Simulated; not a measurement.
**P: properties at the relaxed cell**

Aim: for P, see whether it has a gap, which orbitals make up the states near it and how charge is shared, see how the gap depends on the functional and relax it again with other functionals.

Computed with an electronic-structure code (DFT PBE+D3(BJ), scalar-relativistic, plane waves, PAW, unless a step's input says otherwise).

4 further runs of the same task are left out: 2 that didn't finish, 2 set aside as unsound or not needed.

### 1 The starting structure

It takes space group Pm-3m (No. 221, cubic). Conventional cell: a = 2.407 Å, b = 2.407 Å, c = 2.407 Å, α = 90.00°, β = 90.00°, γ = 90.00°. P (site symmetry m-3m) has 6 P at 2.41 Å as nearest neighbours.

Structure file:

```
CELL_PARAMETERS angstrom
2.40726 0.00000 0.00000
0.00000 2.40726 0.00000
0.00000 0.00000 2.40737
ATOMIC_POSITIONS crystal
P 0.00000 0.00000 0.00000
```

This cell was relaxed beforehand with the same method: volume 13.95 Å³/atom, gap on the mesh none (metal).

### 2 Static run: bands, density of states and charges

input.yaml reads:

```yaml
crystal:
  lattice:
    - [2.4072602641, 0.0, 0.0]
    - [0.0, 2.4072602641, 0.0]
    - [0.0, 0.0, 2.407368609]
  atoms:
    - { symbol: P, position: [0.0, 0.0, 0.0] }
basis:
  ecutwfc: 420
kpoints:
  mp_grid: { grid: [18, 18, 18] }
  band_path:
    path:
      - [[0.0, 0.0, 0.0], [0.0, 0.4999925, 0.0], [0.4999925, 0.4999925, 0.0], [0.0, 0.0, 0.0], [0.4999925, 0.4999925, 0.500015], [0.0, 0.4999925, 0.0]]
      - [[0.4999925, 0.4999925, 0.500015], [0.4999925, 0.4999925, 0.0]]
    npoints: 14
hamiltonian:
  xc: pbe
  dispersion: d3bj
scf:
  occupations: { method: gaussian, width: 0.1 }
  n_extra_bands: 6
output:
  forces: true
  stress: true
  eigenvalues: true
  populations: true
  dos: { projected: true, de: 0.02, nscf_kmesh: { grid: [27, 27, 27] } }
  bader: true
  write_density: true
  write_potential: true
  elf: true
  volumetric_format: npy
```

On the command line:

```bash
dft run input.yaml --threads 1 --pin off --max-ram 2560MiB --backend cpu --events-out ev --progress --plain --runs-dir out
```

Standard output, shortened:

```text
Warning: 32 symmetry operations that the atoms keep within the bar at which the run's group was sought (crystal.symmetry.tolerance 1.0e-5, or twice it) were not taken beside the 16 unitary ones that the detection took (of a slab, those that keep its plane). If the more symmetric cell is [...]
Warning: RAYON_NUM_THREADS=1 ignored (pool sized by the plan → 1); use --threads N
scf.n_extra_bands = 6 over 3 filled bands (N_el = 5.0): the run solves 9 bands
[...]
Pseudopotentials: kind: paw
Pseudopotential: P, paw, valence charge 5, recommended cutoff 420 eV (normal), P.paw
Functional definition: PBE
[...]
Crystal: 1 atoms, lattice volume = 13.950 Å³
Basis set: ecut = 420 eV, 257 PW (Γ), exchange–correlation on 36×36×36 points (8 copies of the dense FFT grid, shifted against one another)
[...]
NSCF: frozen V_eff on 86 k-points
NSCF: frozen V_eff on 1470 k-points
SCF converged after 6 iterations
Free energy (F): -756.069591 eV
[...]
E sigma→0 (E₀):  -756.068598 eV
Entropy (-TS):   -0.001987 eV (-1.987 meV/atom)
Fermi energy:    11.613445 eV
[...]
--- Forces (eV/Å), atoms counted from 1 ---
  atom   1  P     -0.00000000     0.00000000     0.00000000
[...]
--- Stress (GPa, compression-positive) ---
        0.047742       0.000000       0.000000
        0.000000       0.047742       0.000000
        0.000000       0.000000       0.040963
  P = ⅓ Tr σ = 0.0455 GPa (0.455 kbar)
--- Band table (eV; the first three rows and the last of 550) ---
  k-point 0: bands = ["-5.2444", "16.9569", "16.9588", "16.9588", "18.3620", "18.3625", "26.4965", "35.7627", "35.7627"]
[...]
--- Löwdin populations: 1 site ---
  site symbol       q [e]
     0      P      4.9113
  spilling = 0.017733 (of n_electrons = 5.000000)
--- Bader charges: 1 site ---
  site symbol  charge [e]  shift [e]
     0      P      0.0000     0.0000
  estimated error of the sums over rays = 6.6e-7 e
```

Wall time 19 s (1 thread of Arm Neoverse V1, shared host); peak memory 0.36 GiB.

Per atom:

```csv
atom,Löwdin electrons,Bader charge (e),Bader volume (Å³)
P1,4.91,+0.00,13.9
```

bands.tsv at the labelled points (eV, zero at the Fermi level; the bands nearest the Fermi level):

```tsv
point	band 1	band 2	band 3	band 4	band 5	band 6	band 7
Γ	-16.86	5.34	5.34	5.34	6.75	6.75	14.88
X	-12.31	-8.96	8.35	8.35	9.34	14.40	14.40
M	-7.35	-5.40	-5.40	0.81	11.15	16.90	16.90
Γ	-16.86	5.34	5.34	5.34	6.75	6.75	14.88
R	-2.15	-2.15	-2.15	-1.07	4.59	4.59	4.59
X	-12.31	-8.96	8.35	8.35	9.34	14.40	14.40
R	-2.15	-2.15	-2.15	-1.07	4.59	4.59	4.59
M	-7.35	-5.40	-5.40	0.81	11.15	16.90	16.90
```

Counts of states by energy window (eV from the Fermi level), total and by projection:

```csv
from,to,total,P 3s,P 3p
-8,-7,0.30,0.07,0.22
-7,-6,0.34,0.05,0.28
-6,-5,0.45,0.05,0.40
-5,-4,0.45,0.05,0.39
-4,-3,0.43,0.05,0.36
-3,-2,0.43,0.06,0.36
-2,-1,0.39,0.06,0.32
-1,0,0.33,0.05,0.26
0,1,0.30,0.04,0.22
1,2,0.38,0.06,0.22
2,3,0.45,0.07,0.23
3,4,0.48,0.06,0.23
4,5,0.55,0.05,0.26
5,6,0.60,0.04,0.31
```

A further 2 or so states lie below the table's range.

Density in a lattice plane of the grid's cell (edges 2.41 and 2.41 Å, at 0.000 of the third edge), which holds P.

Ten even steps from ' ' (0.03 e/Å³) to '@' (0.74 e/Å³):
```
  ....--++##@@@@@@%%##########%%@@@@@@##++--....
::::--++**%%@@@@%%%%##******##%%%%@@@@%%**++--::
====++**##%%@@%%%%##**++++++**##%%%%@@%%##**++==
######%%%%%%%%####**++++++++++**####%%%%%%%%####
@@@@@@@@%%%%##**++++==========++++**##%%%%@@@@@@
@@@@@@@@%%##**++====----------====++**##%%@@@@@@
@@@@%%%%##**++====----::::::----====++**##%%%%@@
%%%%####**++====--::::::::::::::--====++**####%%
######**++++==----::::......::::----==++++**####
####****++====--::::::......::::::--====++****##
######**++++==----::::......::::----==++++**####
%%%%####**++====--::::::::::::::--====++**####%%
@@@@%%%%##**++====----::::::----====++**##%%%%@@
@@@@@@@@%%##**++====----------====++**##%%@@@@@@
@@@@@@@@%%%%##**++++==========++++**##%%%%@@@@@@
######%%%%%%%%####**++++++++++**####%%%%%%%%####
====++**##%%@@%%%%##**++++++**##%%%%@@%%##**++==
::::--++**%%@@@@%%%%##******##%%%%@@@@%%**++--::
  ....--++##@@@@@@%%##########%%@@@@@@##++--....
    ..--++##@@@@@@%%%%######%%%%@@@@@@##++--..  
```
Columns run along the first of these edges and rows up along the second, over one cell in 24 and 20 even steps from the bottom left corner. Atoms in the plane (fractional): P at (0.00, 0.00).

ELF in the same plane.

Ten even steps from '0' (0.00) to '9' (0.85):
```
000025799999999999752000
000136899998889999863100
011357899988888999875311
445667888877777888876654
777888887766666778888877
999998876554445567889999
999988765433333456788999
999987654322222345678999
999887653221112235678899
999887643221112234678899
999887653221112235678899
999987654322222345678999
999988765433333456788999
999998876554445567889999
777888887766666778888877
445667888877777888876654
011357899988888999875311
000136899998889999863100
000025799999999999752000
000025799999999999752000
```
Columns run along the first of these edges and rows up along the second, over one cell in 24 and 20 even steps from the bottom left corner. Atoms in the plane (fractional): P at (0.00, 0.00).

Both are smooth fields of the valence electrons: close to the nuclei they are not physical.

Outside the cores ELF peaks at 0.85 in the shell around P, 0.7 Å from P.

### 3 Changing settings: ecutwfc 22.0 Ry

input.yaml reads:

```yaml
crystal:
  lattice:
    - [2.4072602641, 0.0, 0.0]
    - [0.0, 2.4072602641, 0.0]
    - [0.0, 0.0, 2.407368609]
  atoms:
    - { symbol: P, position: [0.0, 0.0, 0.0] }
basis:
  ecutwfc: "22.0 Ry"
kpoints:
  mp_grid: { grid: [18, 18, 18] }
hamiltonian:
  xc: pbe
  dispersion: d3bj
scf:
  occupations: { method: gaussian, width: 0.1 }
output:
  forces: true
  eigenvalues: true
  stress: true
```

On the command line:

```bash
dft run input.yaml --threads 1 --pin off --max-ram 2560MiB --backend cpu --events-out ev --progress --plain --runs-dir out
```

Standard output, shortened:

```text
Warning: 32 symmetry operations that the atoms keep within the bar at which the run's group was sought (crystal.symmetry.tolerance 1.0e-5, or twice it) were not taken beside the 16 unitary ones that the detection took (of a slab, those that keep its plane). If the more symmetric cell is [...]
Warning: basis.ecutwfc = 299.325248705868 eV is below the records' recommended 420 eV, and the density's cutoff is lower with it unless basis.ecutrho_ratio is high enough to keep the records' density cutoff: compare with a run at a higher cutoff
Warning: RAYON_NUM_THREADS=1 ignored (pool sized by the plan → 1); use --threads N
[...]
[... 1 set-up line as earlier in the session ...]
[...]
SCF iter   6: F=-756.025958 eV  HF=-756.025958 eV  |F-HF|=7.05e-12  |Δ(HF+E_count)|=  9.35e-11  Δρ=5.03e-7  dr2=4.05e-11  ethr=8.33e-12  ⟨swp⟩=3.2  Hψ=19135  notcnv=0
[...]
SCF converged after 6 iterations
Free energy (F): -756.025958 eV
[...]
E sigma→0 (E₀):  -756.024964 eV
Entropy (-TS):   -0.001988 eV (-1.988 meV/atom)
Fermi energy:    11.618560 eV
[...]
--- Forces (eV/Å), atoms counted from 1 ---
  atom   1  P     -0.00000000     0.00000000     0.00000000
[...]
--- Stress (GPa, compression-positive) ---
        0.366920       0.000000       0.000000
        0.000000       0.366920       0.000000
        0.000000       0.000000       0.360056
  P = ⅓ Tr σ = 0.3646 GPa (3.646 kbar)
--- Band table (eV; the first three rows and the last of 550) ---
  k-point 0: bands = ["-5.2389", "16.9559", "16.9579", "16.9579", "18.3711", "18.3716", "26.5239"]
[...]
```

It took 3.7 s on 1 thread of Arm Neoverse V1, shared host; peak memory 0.29 GiB.

```csv
run,ending,energy change,pressure (GPa),gap (eV),force (eV/Å),cycles,time
step 2,converged,0,0.0,0.00,0.00,6,19 s
variant,converged,+43.6 meV/atom,0.4,0.00,0.00,6,3.7 s
```

Changing the cutoff moves the energy by +43.6 meV/atom, and the pressure goes from 0.0 to 0.4 GPa. The lower cutoff gives the higher energy: the smaller basis describes the state less well. The log warns that the cutoff is under what these potentials recommend, so the shift is basis error. The variant is not converged in its settings.

### 4 Level of theory: r2SCAN

Changes to input.yaml since step 2:

```diff
@@ -8,3 +8,3 @@
 basis:
-  ecutwfc: 420
+  ecutwfc: 500
 kpoints:
@@ -17,4 +17,3 @@
 hamiltonian:
-  xc: pbe
-  dispersion: d3bj
+  xc: r2scan
 scf:
```

On the command line:

```bash
dft run input.yaml --threads 1 --pin off --max-ram 2560MiB --backend cpu --events-out ev --progress --plain --runs-dir out
```

Standard output:

```text
Warning: 32 symmetry operations that the atoms keep within the bar at which the run's group was sought (crystal.symmetry.tolerance 1.0e-5, or twice it) were not taken beside the 16 unitary ones that the detection took (of a slab, those that keep its plane). If the more symmetric cell is meant, write the vectors of crystal.lattice to more decimals, or, with the positions in fractional coordinates, give it by lengths and angles (which lays the cell in the standard orientation, to which the deck's other Cartesian keys then refer), with the lengths that are meant to be equal typed equal, the angles likewise, and each angle that the symmetry fixes typed at its exact value (of a frozen-density pass: in the run whose state it reads). The detection then takes those 32 too, where the atoms keep them as a group. The lattice (crystal.lattice as typed, or as saved on a frozen-density pass laid at its state's geometry) misses each of them by more than the tolerance, the farthest off changing a squared length by the fraction 9.0e-5. The run does not impose them: its cell is that one, or, where this deck is also told that its lattice was moved onto its group, that cell laid onto the operations that were taken. If the cell is strained on purpose, what lies past the tolerance is rightly left out.
Warning: RAYON_NUM_THREADS=1 ignored (pool sized by the plan → 1); use --threads N
scf.n_extra_bands = 6 over 3 filled bands (N_el = 5.0): the run solves 9 bands
Engine: dft, aarch64-unknown-linux-gnu
[... 1 set-up line as earlier in the session ...]
Pseudopotential: P, paw, valence charge 5, recommended cutoff 500 eV (meta_gga), P.paw
Functional definition: r2SCAN
  parameter k0 = 0.174
  parameter k1 = 0.065
  parameter a1 = 4.9479
  exchange = r2scan_x(k0 = k0, k1 = k1, a1 = a1)
  correlation = r2scan_c
Crystal: 1 atoms, lattice volume = 13.950 Å³
Basis set: ecut = 500 eV, 365 PW (Γ), exchange–correlation on 72×72×72 points (64 copies of the dense FFT grid, shifted against one another)
Bands: 9, of which v1, the nominal top of the filled ones, is band 3 counted from 1 (2 counted from 0)
Symmetry: 16 space group operations
Space group: P4/mmm (ITA 123), of the structure as read, at distance tolerance 2.4e-5 Å
k-points: 550 of 5832
Non-local potential: P, projectors of the file, l = 0: 2, l = 1: 2, l = 2: 2
PAW form: soft (Blöchl's): semilocal exchange-correlation on the pseudo side does not see the compensation charge
PAW frozen core: P, regenerated for the run's functional (the file was generated under x = pbe(κ = 0.804, μ = 0.2195149727645171), c = pbe(β = 0.06672455060314922))
PAW one-centre angular grid: P, 302 points (default); XC on 160 Gauss nodes
Initial density: superposition of atomic densities (neutral atoms: chi_scale 0, normalization atom), corrected by the library's trained network
Initial wavefunctions: pseudopotential atomic-orbital guess
Functional: x = r2scan, c = r2scan; τ floored in thin density (d = 2e-4 eV/Å³)
SCF iter   1: F=—  HF=-758.973935 eV  |F-HF|=—  |Δ(HF+E_count)|=         —  Δρ=5.94e-3  dr2=2.46e-3  dr2_τ=7.12e-3  ethr=1.77e-3  ⟨swp⟩=6.4  Hψ=42505  notcnv=0  defer=130
preconditioner: auto → none  [metal: Δε(μ)=0.018 eV  Ē_g=20.750 eV  σ=0.100 eV  W_gap=0.10  n_scr=0 (ndim 8)  ℏωp=22.2 eV  f_vac=0.000  D(μ)=0.40/eV (n_scr^D=0)]
SCF iter   2: F=—  HF=-759.001257 eV  |F-HF|=—  |Δ(HF+E_count)|=   2.73e-2  Δρ=3.60e-3  dr2=9.41e-4  dr2_τ=2.35e-5  ethr=4.92e-5  ⟨swp⟩=2.0  Hψ=13332  notcnv=0  defer=973
SCF iter   3: F=—  HF=-759.001683 eV  |F-HF|=—  |Δ(HF+E_count)|=   4.26e-4  Δρ=6.14e-4  dr2=3.70e-5  dr2_τ=2.24e-6  ethr=1.88e-5  ⟨swp⟩=2.0  Hψ=5348  notcnv=0  defer=973
SCF iter   4: F=—  HF=-759.001720 eV  |F-HF|=—  |Δ(HF+E_count)|=   3.71e-5  Δρ=1.57e-4  dr2=2.47e-6  dr2_τ=1.01e-7  ethr=7.40e-7  ⟨swp⟩=2.0  Hψ=5354  notcnv=0  defer=973
iter 5 did not close the SCF: its close was put off for the readings that it lacked (scf_convergence_deferred on its scf_iter line)
SCF iter   5: F=-759.001723 eV  HF=-759.001723 eV  |F-HF|=3.10e-8  |Δ(HF+E_count)|=   2.82e-6  Δρ=1.59e-5  dr2=2.27e-8  dr2_τ=1.17e-9  ethr=4.94e-8  ⟨swp⟩=2.2  Hψ=5351  notcnv=0  defer=973
SCF iter   6: F=-759.001723 eV  HF=-759.001723 eV  |F-HF|=4.04e-11  |Δ(HF+E_count)|=   3.39e-8  Δρ=8.32e-7  dr2=8.41e-11  dr2_τ=3.06e-12  ethr=4.53e-10  ⟨swp⟩=10.3  Hψ=32696  notcnv=0
SCF 1 converged in 6 iterations: F = -759.001723 eV  dr2 = 8.41e-11
NSCF: frozen V_eff on 86 k-points
NSCF: frozen V_eff on 1470 k-points
SCF converged after 6 iterations
Free energy (F): -759.001723 eV
Harris-Foulkes:  -759.001723 eV  (|F-HF|=4.04e-11)
Internal energy: -758.999530 eV  (E = F + TS)
E sigma→0 (E₀):  -759.000626 eV
Entropy (-TS):   -0.002193 eV (-2.193 meV/atom)
Fermi energy:    11.591334 eV
--- Per-component energies (eV) ---
  E_band       = 22.145817
  E_kinetic    = 72.606696
  E_local      = -22.256731  (includes V_loc(G=0)·N_el)
  E_nonlocal   = 32.680889
  E_hartree    = 5.331897
  E_xc         = -59.468733
  E_vxc        = -66.894263  (∫ρ·V_xc dr)
  E_paw        = -575.655595  (= ΣΔE_a)
  E_vpaw       = -7.755552  (= ΣTr[D̂ρ^β])
  E_aug_tail   = 0.000001  (compensation charges beyond the density's cutoff)
  E_vtau       = 3.101018  (kinetic-family band-sum trace: ∫τ·v_τ [+ j·A + Jᵃ·Aᵃ] dr)
  E_ewald      = -212.147111
  E_core_change = -0.090842  (= ΣΔE_core)
  E_smearing   = -0.002193  (= −TS)
  E_closure    = -0.000000  (closes the sum)
  Σ components = -759.001723   (vs F -759.001723, Δ=0.00e0)
--- Forces (eV/Å), atoms counted from 1 ---
  atom   1  P      0.00000000     0.00000000     0.00000000
  max |Σ_I F_I| component: 1.39e-32 eV/Å
--- Stress (GPa, compression-positive) ---
        4.561260       0.000000       0.000000
        0.000000       4.561260       0.000000
        0.000000       0.000000       4.557001
  P = ⅓ Tr σ = 4.5598 GPa (45.598 kbar)
--- Band table (eV; the first three rows and the last of 550) ---
  k-point 0: bands = ["-6.1123", "17.2726", "17.2747", "17.2747", "18.6632", "18.6637", "27.8406", "37.1201", "37.1201"]
  k-point 1: bands = ["-6.0357", "15.6462", "17.3362", "17.3362", "18.7230", "20.2063", "28.0854", "36.6160", "36.6160"]
  k-point 2: bands = ["-5.8065", "13.4906", "17.5193", "17.5193", "18.8984", "22.0724", "28.8451", "35.3689", "35.3689"]
  k-point 549: bands = ["9.2570", "9.2570", "9.2580", "10.7823", "16.5056", "16.5062", "16.5062", "23.6057", "44.1041"]
--- Löwdin populations: 1 site ---
  site symbol       q [e]
     0      P      4.9095
  spilling = 0.018092 (of n_electrons = 5.000000)
--- Bader charges: 1 site ---
  site symbol  charge [e]  shift [e]
     0      P      0.0000     0.0000
  estimated error of the sums over rays = 6.9e-7 e
```

Wall time 34 s (1 thread of Arm Neoverse V1, shared host); peak memory 0.41 GiB.

Site by site:

```csv
atom,Löwdin electrons,Bader charge (e),Bader volume (Å³)
P1,4.91,+0.00,13.9
```

From bands.tsv, the levels nearest the Fermi level at the path's corners, in eV from the Fermi level:

```
point  band 1  band 2  band 3  band 4  band 5  band 6  band 7
    Γ  -17.70    5.68    5.68    5.68    7.07    7.07   16.25
    X  -12.94   -9.37    8.90    8.90    9.74   15.15   15.15
    M   -7.66   -5.72   -5.72    1.08   11.95   17.76   17.76
    Γ  -17.70    5.68    5.68    5.68    7.07    7.07   16.25
    R   -2.33   -2.33   -2.33   -0.81    4.91    4.92    4.92
    X  -12.94   -9.37    8.90    8.90    9.74   15.15   15.15
    R   -2.33   -2.33   -2.33   -0.81    4.91    4.92    4.92
    M   -7.66   -5.72   -5.72    1.08   11.95   17.76   17.76
```

Counts of states by energy window (eV from the Fermi level), total and by projection:

```csv
from,to,total,P 3s,P 3p
-8,-7,0.29,0.06,0.23
-7,-6,0.36,0.05,0.31
-6,-5,0.45,0.04,0.40
-5,-4,0.42,0.04,0.37
-4,-3,0.40,0.05,0.34
-3,-2,0.41,0.06,0.34
-2,-1,0.36,0.05,0.30
-1,0,0.30,0.04,0.24
0,1,0.27,0.04,0.21
1,2,0.33,0.06,0.20
2,3,0.41,0.07,0.21
3,4,0.45,0.06,0.21
4,5,0.50,0.05,0.23
5,6,0.57,0.04,0.28
```

Below -8 eV lie 2 or so more states.

Density in a lattice plane of the grid's cell (edges 2.41 and 2.41 Å, at 0.000 of the third edge), which holds P.

Ten even steps from ' ' (0.03 e/Å³) to '@' (0.74 e/Å³):
```
  ....--++##@@@@@@%%%%######%%%%@@@@@@##++--....
..::--==**%%@@@@%%%%##******##%%%%@@@@%%**==--::
====++**##%%@@%%%%##**********##%%%%@@%%##**++==
######%%%%%%%%####**++++++++++**####%%%%%%%%####
@@@@@@@@%%%%##**++++==========++++**##%%%%@@@@@@
@@@@@@@@%%##**++====----------====++**##%%@@@@@@
@@@@%%%%##**++====----::::::----====++**##%%%%@@
%%%%%%##**++====--::::::::::::::--====++**##%%%%
######**++++==----::::......::::----==++++**####
######**++====--::::::......::::::--====++**####
######**++++==----::::......::::----==++++**####
%%%%%%##**++====--::::::::::::::--====++**##%%%%
@@@@%%%%##**++====----::::::----====++**##%%%%@@
@@@@@@@@%%##**++====----------====++**##%%@@@@@@
@@@@@@@@%%%%##**++++==========++++**##%%%%@@@@@@
######%%%%%%%%####**++++++++++**####%%%%%%%%####
====++**##%%@@%%%%##**********##%%%%@@%%##**++==
..::--==**%%@@@@%%%%##******##%%%%@@@@%%**==--::
  ....--++##@@@@@@%%%%######%%%%@@@@@@##++--....
    ..--++##@@@@@@@@%%######%%@@@@@@@@##++--..  
```
Columns run along the first of these edges and rows up along the second, over one cell in 24 and 20 even steps from the bottom left corner. Atoms in the plane (fractional): P at (0.00, 0.00).

ELF in the same plane.

Values, 12 rows by 12 columns:
```
0.02 0.02 0.23 0.67 0.83 0.81 0.79 0.81 0.83 0.67 0.23 0.02
0.17 0.23 0.47 0.71 0.77 0.73 0.70 0.73 0.77 0.71 0.47 0.23
0.66 0.67 0.71 0.72 0.66 0.57 0.53 0.57 0.66 0.72 0.71 0.67
0.85 0.83 0.77 0.66 0.52 0.38 0.32 0.38 0.52 0.66 0.77 0.83
0.84 0.81 0.73 0.57 0.38 0.22 0.17 0.22 0.38 0.57 0.73 0.81
0.82 0.79 0.70 0.53 0.32 0.17 0.12 0.17 0.32 0.53 0.70 0.79
0.84 0.81 0.73 0.57 0.38 0.22 0.17 0.22 0.38 0.57 0.73 0.81
0.85 0.83 0.77 0.66 0.52 0.38 0.32 0.38 0.52 0.66 0.77 0.83
0.66 0.67 0.71 0.72 0.66 0.57 0.53 0.57 0.66 0.72 0.71 0.67
0.17 0.23 0.47 0.71 0.77 0.73 0.70 0.73 0.77 0.71 0.47 0.23
0.02 0.02 0.23 0.67 0.83 0.81 0.79 0.81 0.83 0.67 0.23 0.02
0.00 0.02 0.17 0.66 0.85 0.84 0.82 0.84 0.85 0.66 0.17 0.02
```
Columns run along the first of these edges and rows up along the second, over one cell in 12 and 12 even steps from the bottom left corner. Atoms in the plane (fractional): P at (0.00, 0.00).

Both are smooth fields of the valence electrons: close to the nuclei they are not physical.

Outside the cores ELF peaks at 0.85 in the shell around P, 0.7 Å from P.

[end of part 1 of 4]
